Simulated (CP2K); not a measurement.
Wanted: the native input for a CP2K 2026.2 run.

```
Task                                : single point
Functional                          : PBE
Potentials or basis                 : POTENTIAL_UZH Pt GTH-PBE-q18, In GTH-PBE-q13; TZVP-MOLOPT-PBE-GTH basis
Density cutoff                      : 9184 eV
k mesh                              : 10 × 10 × 10
Occupations                         : fermi-dirac, width 0.05 eV
Spin                                : no spin polarisation
SCF solver                          : diagonalisation with k points
Quickstep method                    : GPW
EPS_DEFAULT                         : 1.0E-9
EPS_SCF                             : 1.0E-6
MAX_SCF                             : 100
SCF_GUESS                           : ATOMIC
k points reduced by the point group : yes
Mesh centred on Gamma               : yes
CHOLESKY                            : OFF
EPS_EIGVAL                          : 1.0E-7
MIXING METHOD                       : BROYDEN_MIXING
MIXING ALPHA                        : 0.4
NBUFFER                             : 8
NGRIDS                              : 5
Basis sets                          : Pt TZVP-MOLOPT-PBE-GTH-q18, In TZVP-MOLOPT-PBE-GTH-q13
Potentials                          : Pt GTH-PBE-q18 of POTENTIAL_UZH, In GTH-PBE-q13 of POTENTIAL_UZH
ADDED_MOS                           : [13]
REL_CUTOFF (Ry)                     : 60 Ry
MIXING BETA (1/bohr)                : 1.5 1/bohr
CUTOFF of the grids                 : 675 Ry
```

Crystal: InPt.

```
CELL_PARAMETERS angstrom
4.69850 0.00000 0.00000
3.63258 2.97998 0.00000
3.63258 1.29935 2.68179
ATOMIC_POSITIONS crystal
Pt 0.00000 0.00000 0.00000
In 0.50000 0.50000 0.50000
```

The cell comes from a database or a generator and needn't be the stable form of this composition.

The input as run:

inpt_scf.inp

```
&GLOBAL
  PROJECT inpt_scf
  RUN_TYPE ENERGY_FORCE
  PRINT_LEVEL LOW
&END GLOBAL
&FORCE_EVAL
  METHOD QS
  STRESS_TENSOR ANALYTICAL
  &DFT
    BASIS_SET_FILE_NAME BASIS_MOLOPT_UZH
    POTENTIAL_FILE_NAME POTENTIAL_UZH
    &MGRID
      CUTOFF 675
      REL_CUTOFF 60
      NGRIDS 5
    &END MGRID
    &QS
      METHOD GPW
      EPS_DEFAULT 1.0E-9
    &END QS
    &KPOINTS
      SCHEME MONKHORST-PACK 10 10 10
      GAMMA_CENTERED T
      SYMMETRY T
      SYMMETRY_BACKEND SPGLIB
    &END KPOINTS
    &SCF
      SCF_GUESS ATOMIC
      EPS_SCF 1.0E-6
      MAX_SCF 100
      ADDED_MOS 13
      CHOLESKY OFF
      EPS_EIGVAL 1.0E-7
      &DIAGONALIZATION ON
        ALGORITHM STANDARD
      &END DIAGONALIZATION
      &MIXING ON
        METHOD BROYDEN_MIXING
        ALPHA 0.4
        BETA 1.5
        NBUFFER 8
      &END MIXING
      &SMEAR ON
        METHOD FERMI_DIRAC
        ELECTRONIC_TEMPERATURE [K] 580.226
      &END SMEAR
    &END SCF
    &XC
      &XC_FUNCTIONAL
        &GGA_X_PBE
        &END GGA_X_PBE
        &GGA_C_PBE
        &END GGA_C_PBE
      &END XC_FUNCTIONAL
    &END XC
    &PRINT
      &KPOINTS ON
      &END KPOINTS
      &MULLIKEN ON
      &END MULLIKEN
      &MO ON
        ENERGIES T
        OCCUPATION_NUMBERS T
        &EACH
          QS_SCF 0
        &END EACH
        ADD_LAST NUMERIC
      &END MO
    &END PRINT
  &END DFT
  &SUBSYS
    &CELL
      A 4.6985009246 0.0000000000 0.0000000000
      B 3.6325753951 2.9799843854 0.0000000000
      C 3.6325753952 1.2993540739 2.6817878230
      PERIODIC XYZ
    &END CELL
    &COORD
      SCALED
      Pt  0.0000000000 0.0000000000 0.0000000000
      In  0.5000000000 0.5000000000 0.5000000000
    &END COORD
    &KIND Pt
      BASIS_SET TZVP-MOLOPT-PBE-GTH-q18
      POTENTIAL GTH-PBE-q18
    &END KIND
    &KIND In
      BASIS_SET TZVP-MOLOPT-PBE-GTH-q13
      POTENTIAL GTH-PBE-q13
    &END KIND
    &PRINT
      &ATOMIC_COORDINATES ON
      &END ATOMIC_COORDINATES
      &CELL ON
      &END CELL
    &END PRINT
  &END SUBSYS
  &PRINT
    &FORCES ON
    &END FORCES
    &STRESS_TENSOR ON
    &END STRESS_TENSOR
  &END PRINT
&END FORCE_EVAL
```

Potentials or basis: POTENTIAL_UZH Pt GTH-PBE-q18, In GTH-PBE-q13; TZVP-MOLOPT-PBE-GTH basis.

Launch:

```sh
$ OMP_NUM_THREADS=1 cp2k.psmp -i inpt_scf.inp -o inpt_scf.out
```

It gave:

| Quantity | Value |
| --- | --- |
| Pressure | 0.4 GPa |
| Band gap on the k mesh | none (metal or under the smearing width) |
| Mulliken charges | Pt +0.10; In -0.10 e |

Caveat: Mulliken charges move with the basis; the basis of atomic orbitals isn't converged, which shifts pressures, moduli and gaps.

Wall time 2.6 min on 1 thread of Arm Neoverse V2 (shared host), peak memory 0.59 GiB.
